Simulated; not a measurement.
# Ti: a line through an energy map

Aim: follow the energy of Ti (P6/mmm, No. 191; 3 atoms in the cell) along one coordinate, lattice constant c, with the other held at lattice constant a (and b) = 4.487 Å.

Method: DFT PBE, scalar-relativistic, plane waves, PAW.

17 further runs of the same task are left out: 17 set aside as unsound or not needed. Runs told in other sessions of the task aren't counted.

## (1) The starting structure

The structure is hexagonal, space group P6/mmm (No. 191). The conventional cell has a = 4.579 Å, b = 4.579 Å, c = 2.832 Å, α = 90.00°, β = 90.00°, γ = 120.00°. Ti (site symmetry 6/mmm) is surrounded by 14 Ti at 2.83 to 3.00 Å. Around Ti (site symmetry -6m2) lie 11 Ti at 2.64 to 3.00 Å.

As a file:

```
Ti
1.0
     4.57910    0.00000    0.00000
    -2.28955    3.96562    0.00000
     0.00000    0.00000    2.83176
Ti
3
Direct
  0.00000 0.00000 0.00000
  0.33333 0.66667 0.50000
  0.66667 0.33333 0.50000
```

It goes back to an entry of the Materials Project, which need not be the stable form.

It is the result of an earlier relaxation at this level (volume 17.14 Å³/atom; gap on the mesh: none (metal)).

## (2) What is varied

The energy is mapped over the lattice constants a and c of the conventional cell.

First coordinate, lattice constant a (and b): 7 values from 4.442 to 4.716 Å. Second coordinate, lattice constant c: 7 values from 2.492 to 3.172 Å.

Nothing else is relaxed (symmetry fixes all fractional coordinates). Energies count from the relaxed crystal. Points are written as (first, second).

## (3) Point (4.487 Å, 2.492 Å)

Input file input.yaml:

```yaml
crystal:
  lattice:
    - [4.4875, 0.0, 0.0]
    - [-2.24375, 3.8862889995, 0.0]
    - [0.0, 0.0, 2.492]
  atoms:
    - { symbol: Ti, position: [0.0, 0.0, 0.0] }
    - { symbol: Ti, position: [0.3333333333, 0.6666666667, 0.5] }
    - { symbol: Ti, position: [0.6666666667, 0.3333333333, 0.5] }
basis:
  ecutwfc: 520.0
kpoints:
  mp_grid: { grid: [12, 12, 14] }
hamiltonian:
  xc: pbe
  pseudopotentials: { kind: paw, paw: { folder: soft_1 } }
scf:
  occupations: { method: gaussian, width: 0.15 }
output:
  forces: true
  stress: true
  eigenvalues: true
```

Command:

```
> dft run input.yaml --threads 2 --pin off --max-ram 4096MiB --backend cpu --events-out ev --progress --plain --runs-dir out
```

Standard output (excerpt; [...] marks lines left out):

```text
Warning: RAYON_NUM_THREADS=2 ignored (pool sized by the plan → 2); use --threads N
[...]
Pseudopotentials: kind: paw
Pseudopotential: Ti, paw, valence charge 12, recommended cutoff 420 eV (normal), <dir>
Functional definition: PBE
[...]
Crystal: 3 atoms, lattice volume = 43.460 Å³
Basis set: ecut = 520 eV, 1203 PW (Γ), exchange–correlation on 72×72×40 points (8 copies of the dense FFT grid, shifted against one another)
Bands: 22, of which v1, the nominal top of the filled ones, is band 18 counted from 1 (17 counted from 0)
Symmetry: 24 space group operations
Space group: P6/mmm (ITA 191), of the structure as read, at distance tolerance 3.5e-5 Å
k-points: 152 of 2016
[...]
SCF iter   1: F=—  HF=-7498.682906 eV  |F-HF|=—  |Δ(HF+E_count)|=         —  Δρ=5.67e-2  dr2=1.41e0  ethr=3.10e-3  ⟨swp⟩=3.3  Hψ=11505  notcnv=0
[...]
SCF iter   8: F=-7498.229823 eV  HF=-7498.229823 eV  |F-HF|=4.17e-9  |Δ(HF+E_count)|=   3.45e-8  Δρ=2.87e-6  dr2=4.85e-9  ethr=2.78e-10  ⟨swp⟩=4.7  Hψ=12712  notcnv=0
[...]
SCF converged after 8 iterations
Free energy (F): -7498.229823 eV
[...]
E sigma→0 (E₀):  -7498.199549 eV
Entropy (-TS):   -0.060549 eV (-20.183 meV/atom)
Fermi energy:    16.116773 eV
[...]
--- Forces (eV/Å), atoms counted from 1 ---
  atom   1  Ti     0.00000000     0.00000000     0.00000000
  atom   2  Ti     0.00000000     0.00000000     0.00000000
  atom   3  Ti     0.00000000    -0.00000000     0.00000000
[...]
--- Stress (GPa, compression-positive) ---
       20.488379       0.000000       0.000000
        0.000000      20.488379       0.000000
        0.000000       0.000000      37.138850
  P = ⅓ Tr σ = 26.0385 GPa (260.385 kbar)
--- Band table (eV; the first three rows and the last of 152) ---
  k-point 0: bands = ["-40.2354", "-40.0260", "-39.8802", "-16.6391", "-16.6391", "-16.6039", "-16.6039", "-15.8276", "-15.8276", "-15.7839", "-15.6063", "-15.5644", "9.8889", "13.9348", "15.3102", "15.3102", "15.3581", "15.3581", "15.6290", "16.2384", "17.5555", "17.5555"]
[...]
```

It took 10 s on 2 threads of Arm Neoverse N1, shared host; peak memory 0.41 GiB.

Energy on the map's scale: 271 meV/atom.

## (4) Changed: mp_grid.grid [4, 4, 5], mp_grid.shift [0.5, 0.5, 0.5], dr2_threshold 1.0e-05, ecutwfc left out

Edit input.yaml of step 3 so:

```diff
@@ -9,6 +9,4 @@
     - { symbol: Ti, position: [0.6666666667, 0.3333333333, 0.5] }
-basis:
-  ecutwfc: 520.0
 kpoints:
-  mp_grid: { grid: [12, 12, 14] }
+  mp_grid: { grid: [4, 4, 5], shift: [0.5, 0.5, 0.5] }
 hamiltonian:
@@ -18,5 +16,6 @@
   occupations: { method: gaussian, width: 0.15 }
+  convergence: { dr2_threshold: 1.0e-05 }
 output:
   forces: true
+  eigenvalues: true
   stress: true
-  eigenvalues: true
```

Command:

```
> dft run input.yaml --threads 2 --pin off --max-ram 4096MiB --backend cpu --events-out ev --progress --plain --runs-dir out
```

Standard output (excerpt; [...] marks lines left out):

```text
Warning: crystal.symmetry: narrowed to the stabiliser of the k-point mesh — unitary ops 24 → 8; excluded 16 operations that carry a point of the 4×4×5 mesh (shift [0.5, 0.5, 0.5]) off the mesh (the run samples exactly the mesh kpoints.mp_grid names, as under crystal.symmetry.detect: [...]
Warning: scf.convergence.dr2_threshold = 1e-5 eV is looser than this run's default, which is 1e-7 eV or tighter. The error in the forces grows as the threshold's square root, so leave the key out unless less accurate forces are enough
Warning: output.stress: scf.convergence.dr2_threshold = 1e-5 eV is looser than the 3e-10 eV advised for a printed stress (1e-10 eV for each atom of the cell: 3). What an SCF threshold leaves in a stress goes as its square root, and in the free energy as the threshold itself, and one [...]
Warning: RAYON_NUM_THREADS=2 ignored (pool sized by the plan → 2); use --threads N
[...]
Pseudopotentials: kind: paw
Pseudopotential: Ti, paw, valence charge 12, recommended cutoff 420 eV (normal), <dir>
Functional definition: PBE
[...]
Crystal: 3 atoms, lattice volume = 43.460 Å³
Basis set: ecut = 420 eV, 867 PW (Γ), exchange–correlation on 60×60×36 points (8 copies of the dense FFT grid, shifted against one another)
Bands: 22, of which v1, the nominal top of the filled ones, is band 18 counted from 1 (17 counted from 0)
Symmetry: 8 space group operations
k-points: 18 of 80
[...]
SCF iter   1: F=—  HF=-7498.605617 eV  |F-HF|=—  |Δ(HF+E_count)|=         —  Δρ=5.59e-2  dr2=1.36e0  ethr=3.10e-3  ⟨swp⟩=3.2  Hψ=1363  notcnv=0
[...]
SCF iter   6: F=-7498.167828 eV  HF=-7498.167833 eV  |F-HF|=5.57e-6  |Δ(HF+E_count)|=   2.04e-7  Δρ=1.05e-4  dr2=6.92e-6  ethr=2.78e-8  ⟨swp⟩=5.9  Hψ=1619  notcnv=0
[...]
SCF converged after 6 iterations
Free energy (F): -7498.167828 eV
[...]
E sigma→0 (E₀):  -7498.131072 eV
Entropy (-TS):   -0.073513 eV (-24.504 meV/atom)
Fermi energy:    16.140650 eV
[...]
--- Forces (eV/Å), atoms counted from 1 ---
  atom   1  Ti     0.00000000     0.00000000     0.00000000
  atom   2  Ti     0.06201228    -0.03580281     0.00000000
  atom   3  Ti    -0.06201228     0.03580281     0.00000000
[...]
--- Stress (GPa, compression-positive) ---
       19.886586       0.088998       0.000000
        0.088998      19.989352       0.000000
        0.000000       0.000000      37.871868
  P = ⅓ Tr σ = 25.9159 GPa (259.159 kbar)
--- Band table (eV; the first three rows and the last of 18) ---
  k-point 0: bands = ["-40.1619", "-39.9905", "-39.8589", "-16.7505", "-16.7353", "-16.3397", "-16.3227", "-15.9640", "-15.8685", "-15.8124", "-15.7268", "-15.6859", "10.7538", "14.1530", "14.4063", "14.8267", "15.5369", "15.6004", "16.3422", "16.5364", "17.1504", "18.0094"]
[...]
```

It took 1.3 s on 2 threads of Arm Neoverse N1, shared host; peak memory 0.28 GiB.

| run | ending | energy change | pressure (GPa) | gap (eV) | force (eV/Å) | cycles | time |
| --- | --- | --- | --- | --- | --- | --- | --- |
| step 3 | converged | 0 | 26.0 | 0.00 | 0.00 | 8 | 10 s |
| variant | converged | +20.7 meV/atom | 25.9 | 0.00 | 0.07 | 6 | 1.3 s |

Changing the k-point mesh, convergence setting and cutoff moves the energy by +20.7 meV/atom, and the largest force goes from 0.00 to 0.07 eV/Å. More than one kind of setting changed, and this run alone doesn't tell their shares apart. Cost: 6 SCF cycles against 8, 1.3 s against 10 s. These settings are too coarse to quote as the system's properties.

## (5) The run at (4.487 Å, 2.719 Å)

Edit input.yaml of step 3 so:

```diff
@@ -4,3 +4,3 @@
     - [-2.24375, 3.8862889995, 0.0]
-    - [0.0, 0.0, 2.492]
+    - [0.0, 0.0, 2.7185]
   atoms:
```

Command:

```
> dft run input.yaml --threads 2 --pin off --max-ram 4096MiB --backend cpu --events-out ev --progress --plain --runs-dir out
```

Standard output (excerpt; [...] marks lines left out):

```text
[...]
SCF converged after 8 iterations
Free energy (F): -7498.906504 eV
[...]
E sigma→0 (E₀):  -7498.891024 eV
Entropy (-TS):   -0.030961 eV (-10.320 meV/atom)
Fermi energy:    14.673130 eV
[...]
--- Forces (eV/Å), atoms counted from 1 ---
  atom   1  Ti     0.00000000     0.00000000     0.00000000
  atom   2  Ti     0.00000000     0.00000000     0.00000000
  atom   3  Ti     0.00000000    -0.00000000     0.00000000
[...]
--- Stress (GPa, compression-positive) ---
        8.950344      -0.000000       0.000000
       -0.000000       8.950344       0.000000
        0.000000       0.000000      14.142384
  P = ⅓ Tr σ = 10.6810 GPa (106.810 kbar)
--- Band table (eV; the first three rows and the last of 152) ---
  k-point 0: bands = ["-41.9668", "-41.7240", "-41.5315", "-18.3280", "-18.3280", "-18.2800", "-18.2800", "-17.8362", "-17.6246", "-17.5522", "-17.5522", "-17.5406", "8.4749", "12.5607", "13.9480", "13.9480", "14.0293", "14.0293", "14.5826", "15.3047", "16.0748", "16.0748"]
[...]
```

It took 13 s on 2 threads of Arm Neoverse N1, shared host; peak memory 0.44 GiB.

On the map this point reads 45 meV/atom.

## (6) The run at (4.487 Å, 2.832 Å)

Edit input.yaml of step 5 so:

```diff
@@ -4,3 +4,3 @@
     - [-2.24375, 3.8862889995, 0.0]
-    - [0.0, 0.0, 2.7185]
+    - [0.0, 0.0, 2.8317615649]
   atoms:
```

Command:

```
> dft run input.yaml --threads 2 --pin off --max-ram 4096MiB --backend cpu --events-out ev --progress --plain --runs-dir out
```

Standard output (excerpt; [...] marks lines left out):

```text
Warning: RAYON_NUM_THREADS=2 ignored (pool sized by the plan → 2); use --threads N
[...]
Pseudopotentials: kind: paw
Pseudopotential: Ti, paw, valence charge 12, recommended cutoff 420 eV (normal), <dir>
Functional definition: PBE
[...]
Crystal: 3 atoms, lattice volume = 49.385 Å³
Basis set: ecut = 520 eV, 1349 PW (Γ), exchange–correlation on 72×72×48 points (8 copies of the dense FFT grid, shifted against one another)
Bands: 22, of which v1, the nominal top of the filled ones, is band 18 counted from 1 (17 counted from 0)
Symmetry: 24 space group operations
Space group: P6/mmm (ITA 191), of the structure as read, at distance tolerance 3.7e-5 Å
k-points: 152 of 2016
[...]
SCF iter   1: F=—  HF=-7499.646627 eV  |F-HF|=—  |Δ(HF+E_count)|=         —  Δρ=6.24e-2  dr2=2.22e0  ethr=3.10e-3  ⟨swp⟩=3.1  Hψ=11243  notcnv=0
[...]
SCF iter   7: F=-7499.005131 eV  HF=-7499.005131 eV  |F-HF|=2.81e-8  |Δ(HF+E_count)|=   3.74e-7  Δρ=1.35e-5  dr2=5.91e-8  ethr=2.78e-10  ⟨swp⟩=3.3  Hψ=11902  notcnv=0
the search or the solves at the SCF's close seem to have found levels that the self-consistency loop had missed (the run counts 3). By its estimate they hold under 1e-12 electrons; where the run keeps them, the occupations were computed again with them
[...]
SCF converged after 7 iterations
Free energy (F): -7499.005131 eV
[...]
E sigma→0 (E₀):  -7498.989462 eV
Entropy (-TS):   -0.031338 eV (-10.446 meV/atom)
Fermi energy:    14.045247 eV
[...]
--- Forces (eV/Å), atoms counted from 1 ---
  atom   1  Ti     0.00000000     0.00000000     0.00000000
  atom   2  Ti     0.00000000     0.00000000     0.00000000
  atom   3  Ti     0.00000000    -0.00000000     0.00000000
[...]
--- Stress (GPa, compression-positive) ---
        6.033602      -0.000000       0.000000
       -0.000000       6.033602       0.000000
        0.000000       0.000000       2.309248
  P = ⅓ Tr σ = 4.7922 GPa (47.922 kbar)
--- Band table (eV; the first three rows and the last of 152) ---
[... band rows left out ...]
[...]
```

Wall time 14 s (2 threads of Arm Neoverse N1, shared host); peak memory 0.44 GiB.

On the map this point reads 12 meV/atom.

(Continued in part 2 of 2.)
